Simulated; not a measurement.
# LuAl2Ge2: bonding charge in real space

Aim: see in LuAl2Ge2 how the density differs from that of free atoms, which states sit where, how compression changes the bonding charge, how charge passes between sublattices and how the density follows a moved atom. The geometry is as listed and is not relaxed.

Program: an electronic-structure code. Level of theory: DFT PBE, scalar-relativistic, plane waves, PAW. These are calculated values, not measurements.

**1. Starting point**

It takes space group P-3m1 (No. 164, trigonal). The conventional cell has a = 4.160 Å, b = 4.160 Å, c = 6.615 Å, α = 90.00°, β = 90.00°, γ = 120.00°. Around Lu (site symmetry -3m) lie 6 Ge at 2.92 Å. Al (site symmetry 3m) is surrounded by 4 Ge at 2.50 to 2.58 Å. Ge (site symmetry 3m) has 4 Al at 2.50 to 2.58 Å as nearest neighbours.

Structure file:

```cif
data_structure
_symmetry_space_group_name_H-M 'P-3m1'
_symmetry_Int_Tables_number 164
_cell_length_a 4.1600
_cell_length_b 4.1600
_cell_length_c 6.6150
_cell_angle_alpha 90.000
_cell_angle_beta 90.000
_cell_angle_gamma 120.000
_cell_volume 99.14
loop_
_atom_site_label
_atom_site_type_symbol
_atom_site_symmetry_multiplicity
_atom_site_Wyckoff_symbol
_atom_site_fract_x
_atom_site_fract_y
_atom_site_fract_z
_atom_site_occupancy
Lu1 Lu 1 a 0.00000 0.00000 0.00000 1
Al1 Al 2 d 0.33333 0.66667 0.64150 1
Ge1 Ge 2 d 0.33333 0.66667 0.25137 1
```

The structure comes from the Crystallography Open Database.

**2. Self-consistent density**

input.yaml

```yaml
crystal:
  lattice:
    - [4.16, 0.0, 0.0]
    - [-2.08, 3.6026656797, 0.0]
    - [0.0, 0.0, 6.615]
  atoms:
    - { symbol: Lu, position: [0.0, 0.0, 0.0] }
    - { symbol: Al, position: [0.3333333333, 0.6666666667, 0.6415] }
    - { symbol: Al, position: [0.6666666667, 0.3333333333, 0.3585] }
    - { symbol: Ge, position: [0.3333333333, 0.6666666667, 0.25137] }
    - { symbol: Ge, position: [0.6666666667, 0.3333333333, 0.74863] }
basis:
  ecutwfc: 420
  fft_grid_basis: typed
kpoints:
  mp_grid: { grid: [9, 9, 6] }
hamiltonian:
  xc: pbe
  pseudopotentials: { kind: paw }
scf:
  occupations: { method: gaussian, width: 0.05 }
output:
  forces: true
  stress: true
  eigenvalues: true
  bader: true
  write_density: true
  volumetric_format: npy
  elf: true
```

The run is started by

```sh
dft run input.yaml --threads 2 --pin off --max-ram 4096MiB --backend cpu --events-out ev --progress --plain --runs-dir out
```

Log, shortened:

```text
Warning: RAYON_NUM_THREADS=2 ignored (pool sized by the plan → 2); use --threads N
[...]
Pseudopotentials: kind: paw
Pseudopotential: Lu, paw, valence charge 25, recommended cutoff 420 eV (normal), Lu.paw
Pseudopotential: Al, paw, valence charge 3, recommended cutoff 420 eV (normal), Al.paw
Pseudopotential: Ge, paw, valence charge 14, recommended cutoff 420 eV (normal), Ge.paw
Functional definition: PBE
[...]
Crystal: 5 atoms, lattice volume = 99.140 Å³
Basis set: ecut = 420 eV, 1913 PW (Γ), exchange–correlation on 60×60×90 points (8 copies of the dense FFT grid, shifted against one another)
Bands: 36, of which v1, the nominal top of the filled ones, is band 30 counted from 1 (29 counted from 0)
Symmetry: 12 space group operations
Space group: P-3m1 (ITA 164), of the structure as read, at distance tolerance 4.6e-5 Å
k-points: 62 of 486
[...]
SCF iter   1: F=—  HF=-24399.060661 eV  |F-HF|=—  |Δ(HF+E_count)|=         —  Δρ=1.46e-3  dr2=5.41e-3  ethr=1.77e-3  ⟨swp⟩=7.9  Hψ=10730  notcnv=0
[...]
SCF iter   9: F=-24399.057791 eV  HF=-24399.057791 eV  |F-HF|=7.18e-9  |Δ(HF+E_count)|=   1.53e-8  Δρ=3.14e-6  dr2=7.91e-9  ethr=7.70e-11  ⟨swp⟩=5.9  Hψ=10071  notcnv=0
[...]
SCF converged after 9 iterations
Free energy (F): -24399.057791 eV
[...]
E sigma→0 (E₀):  -24399.056779 eV
Entropy (-TS):   -0.002025 eV (-0.405 meV/atom)
Fermi energy:    11.261534 eV
[...]
--- Forces (eV/Å), atoms counted from 1 ---
  atom   1  Lu     0.00000000    -0.00000000     0.00000000
  atom   2  Al    -0.00000000    -0.00000000     0.04989619
  atom   3  Al    -0.00000000     0.00000000    -0.04989619
  atom   4  Ge     0.00000000    -0.00000000    -0.03542356
  atom   5  Ge    -0.00000000     0.00000000     0.03542356
[...]
--- Stress (GPa, compression-positive) ---
        3.660462       0.000000       0.000000
        0.000000       3.660462      -0.000000
        0.000000      -0.000000      -0.316407
  P = ⅓ Tr σ = 2.3348 GPa (23.348 kbar)
--- Band table (eV; the first three rows and the last of 62) ---
[...]
--- Bader charges: 5 sites ---
  site symbol  charge [e]  shift [e]
     0     Lu      1.4876     0.0000
     1     Al      1.6336     0.0024
     2     Al      1.6336     0.0024
     3     Ge     -2.3773     0.0024
     4     Ge     -2.3774     0.0024
  estimated error of the sums over rays = 1.0e-3 e
```

It took 53 s on 2 threads of Arm Neoverse N1, shared host; peak memory 0.49 GiB.

**3. Density, ELF and deformation density**

Density in a lattice plane of the grid's cell (edges 4.16 and 6.62 Å, at 0.333 of the third edge), which holds Al and Ge.

Values in e/Å³, 12 rows by 8 columns:
```
 0.13  0.14  0.14  0.14  0.20  0.33  0.29  0.18
 0.20  0.13  0.14  0.23  0.51  2.28  1.57  0.41
 0.23  0.15  0.17  0.31  1.35 37.01 16.31  0.63
 0.22  0.15  0.16  0.25  0.53  2.53  1.69  0.42
 0.13  0.11  0.12  0.16  0.25  0.44  0.39  0.22
 0.10  0.09  0.10  0.13  0.20  0.27  0.25  0.17
 0.13  0.12  0.12  0.16  0.16  0.09  0.10  0.18
 0.22  0.18  0.19  0.22  0.18  0.07  0.08  0.21
 0.23  0.26  0.26  0.24  0.22  0.16  0.18  0.22
 0.20  0.23  0.22  0.17  0.14  0.13  0.13  0.14
 0.13  0.20  0.18  0.12  0.08  0.07  0.08  0.09
 0.12  0.22  0.19  0.11  0.09  0.10  0.10  0.10
```
Columns run along the first of these edges and rows up along the second, over one cell in 8 and 12 even steps from the bottom left corner. Atoms in the plane (fractional): Al at (0.67, 0.36), Ge at (0.67, 0.75).

ELF in the same plane.

Values, 12 rows by 8 columns:
```
0.15 0.07 0.08 0.25 0.61 0.57 0.59 0.52
0.50 0.23 0.29 0.59 0.45 0.23 0.30 0.52
0.65 0.48 0.53 0.62 0.31 0.03 0.04 0.43
0.62 0.45 0.50 0.62 0.40 0.18 0.25 0.47
0.41 0.28 0.31 0.47 0.61 0.60 0.61 0.57
0.28 0.24 0.25 0.34 0.60 0.80 0.76 0.50
0.41 0.35 0.36 0.44 0.28 0.01 0.04 0.40
0.62 0.49 0.52 0.65 0.36 0.13 0.05 0.59
0.65 0.54 0.57 0.67 0.63 0.22 0.33 0.68
0.50 0.48 0.49 0.50 0.44 0.36 0.38 0.47
0.15 0.14 0.14 0.16 0.19 0.19 0.19 0.18
0.08 0.11 0.09 0.09 0.26 0.38 0.36 0.18
```
Columns run along the first of these edges and rows up along the second, over one cell in 8 and 12 even steps from the bottom left corner. Atoms in the plane (fractional): Al at (0.67, 0.36), Ge at (0.67, 0.75).

Both are smooth fields of the valence electrons: close to the nuclei they are not physical.

The highest ELF values outside the cores: 0.81 on the Al–Ge line, 0.9 Å from Al; 0.63 beside Ge, off the lines to its neighbours, 1.3 Å from Ge.

The reference for the deformation density is the superposition of neutral spherical atoms (taken from a run stopped after its first cycle, not shown).

Deformation density: the crystal less neutral atoms. These are valence pseudo-densities (PAW): inside the atomic spheres they are not the true ones.

Deformation density in a lattice plane of the grid's cell (edges 4.16 and 6.62 Å, at 0.333 of the third edge), which holds Al and Ge.

Ten even steps from '0' (-58.82 × 10⁻³ e/Å³) to '9' (207.93 × 10⁻³ e/Å³):
```
1000011222222221
2111112233223332
2211223332111233
3222233310110133
3322233311792023
3221233310220023
2111123321001233
2100112333333332
1110112234444332
1111111222333222
1222211110110011
2222221100000001
2222222100000012
3322233210000123
3332333321000123
3333333321001123
2333322221111222
2222222211111112
1111111111222111
1000011122222211
```
Columns run along the first of these edges and rows up along the second, over one cell in 16 and 20 even steps from the bottom left corner. Atoms in the plane (fractional): Al at (0.67, 0.36), Ge at (0.67, 0.75).

> Where does charge go when the atoms form this crystal?

Al–Ge (2.50 Å): Δρ is +0.08 e/Å³ at the midpoint, where it peaks: covalent bond charge.
Ge–Lu (2.92 Å): Δρ is +0.02 e/Å³ at the midpoint.
Al–Ge (2.58 Å): Δρ is +0.08 e/Å³ at the midpoint.
Outside the cores the largest gain is 0.08 e/Å³, 1.2 Å from a Ge nucleus, and the largest loss 0.06 e/Å³, at the edge of the Al core regions.
In all about 0.21 e an atom is rearranged against the free atoms.
Bader charges: Lu +1.49, Al +1.63 and Ge −2.38 e.

**4. Densities by energy window**

The windows are set from the levels of the base run, in eV from its Fermi level.

Edit input.yaml of step 2 so:

```diff
@@ -21,9 +21,28 @@
   occupations: { method: gaussian, width: 0.05 }
+  n_extra_bands: 6
 output:
   forces: true
-  stress: true
+  stress: false
   eigenvalues: true
-  bader: true
-  write_density: true
+  bader: false
+  write_density: false
   volumetric_format: npy
-  elf: true
+  band_densities:
+    - { e_range: [-0.25, 0.25] }
+    - { e_range: [-1.2, 0.0] }
+    - { e_range: [0.0, 1.2] }
+    - { e_range: [-6.96, -4.63] }
+    - { e_range: [-4.63, -2.31] }
+    - { e_range: [-12.09, -9.26] }
+    - { e_range: [-24.65, -24.55] }
+  dos:
+    e_range: [-30, 8]
+    de: 0.02
+    method: { smearing: { sigma: 0.03, scheme: gaussian } }
+    projected: { site_lists: { Al: [Al], Ge: [Ge], Lu: [Lu] } }
+checkpoint:
+  read: start.run
+  write: ck
+  compress: false
+  write_wavefunctions: false
+  write_every: 100000
```

The run is started by

```sh
dft run input.yaml --threads 2 --pin off --max-ram 4096MiB --backend cpu --events-out ev --progress --plain --runs-dir out
```

Log, shortened:

```text
Warning: RAYON_NUM_THREADS=2 ignored (pool sized by the plan → 2); use --threads N
Lu: projections on atomic orbitals take those of the free atom [Kr 4d10] 4f14 5s2 5p6 5d1 6s2, of charge +0.00 (hamiltonian.pseudopotentials.projection_atoms); the dataset's partial waves leave at most 5.1e-5 of an orbital's norm unspanned inside its sphere
scf.n_extra_bands = 6 over 30 filled bands (N_el = 59.0): the run solves 36 bands
[...]
[... 5 set-up lines as earlier in the session ...]
[...]
Crystal: 5 atoms, lattice volume = 99.140 Å³
[...]
  atom   1  Lu     0.00000000     0.00000000     0.00000000
  atom   2  Al    -0.00000000    -0.00000000     0.04989862
  atom   3  Al     0.00000000     0.00000000    -0.04989862
  atom   4  Ge     0.00000000    -0.00000000    -0.03542481
  atom   5  Ge     0.00000000     0.00000000     0.03542481
[...]
--- Band table (eV; the first three rows and the last of 62) ---
[...]
--- Band densities, each state counted as filled ---
  window                                       electrons  max residual (eV)  cut levels
  e_range: [-0.25, 0.25]                        0.765432             4.7e-4           0
  e_range: [-1.2, 0]                            1.168724             2.4e-6           0
  e_range: [0, 1.2]                             3.065844             5.0e-4           0
  e_range: [-6.96, -4.63]                      17.897119             2.3e-6           0
  e_range: [-4.63, -2.31]                       5.843621             2.3e-6           0
  e_range: [-12.09, -9.26]                      4.000000             2.3e-6           0
  e_range: [-24.65, -24.55]                    20.000000             2.4e-6           0
```

Wall time 15 s (2 threads of Arm Neoverse N1, shared host); peak memory 0.48 GiB.

| window (eV from the Fermi level) | what it holds | electrons a cell | main Löwdin character |
| --- | --- | --- | --- |
| −24.65 to −24.55 eV | a separate group of bands (semicore or deep states) | 20.00 | Ge 3d (over 95 %) |
| −12.1 to −9.3 eV | a separate group of bands | 4.00 | Ge 4s (50 %), Al 3p (25 %) and Al 3s (10 %) |
| −7.0 to −4.6 eV | the lower third of the occupied valence band | 17.90 | Lu 4f (80 %) and Ge 4p (10 %) |
| −4.6 to −2.3 eV | the middle third of the occupied valence band | 5.84 | Ge 4p (50 %), Al 3p (30 %) and Lu 5d (15 %) |
| −1.2 to 0.0 eV | the filled states just under the Fermi level | 1.17 | Lu 5d (40 %), Ge 4p (25 %) and Al 3p (15 %) |
| −0.25 to +0.25 eV | the states at the Fermi level | 0.77 | Lu 5d (45 %), Al 3p (20 %) and Al 3s (15 %) |
| 0.0 to +1.2 eV | the empty states just over the Fermi level | 3.07 | Lu 5d (35 %), Al 3p (20 %) and Al 3s (15 %) |

Density of the states at the Fermi level, scaled to one electron a cell, in a lattice plane of the grid's cell (edges 4.16 and 6.62 Å, at 0.333 of the third edge), which holds Al and Ge.

Ten even steps from '0' (3.77 × 10⁻³ per Å³) to '9' (23.04 × 10⁻³ per Å³):
```
3567532111111112
2466531100000001
2355421000000001
2344422110110111
2344432212452122
2344432222112222
2344322223443321
1233321124665311
1122211136886421
1111111257998631
1011111356556542
1111112342111343
2222223331000233
2223223331111333
2333323333333333
2222222233444332
2111122233333332
2100122333333333
3222233333333333
3455443222222223
```
Columns run along the first of these edges and rows up along the second, over one cell in 16 and 20 even steps from the bottom left corner. Atoms in the plane (fractional): Al at (0.67, 0.36), Ge at (0.67, 0.75).

Löwdin projections on the PAW files' atomic orbitals give Lu 5d (45 %), Al 3p (20 %) and Al 3s (15 %). In space (atomic cells sized by Bader volumes) the density divides as Ge about 60 %, Lu about 25 % and Al about 20 %. The two measures cut space differently, so they differ for states that reach between the atoms. The states are spread widely through the cell.

(Part 1 of 2 ends here.)
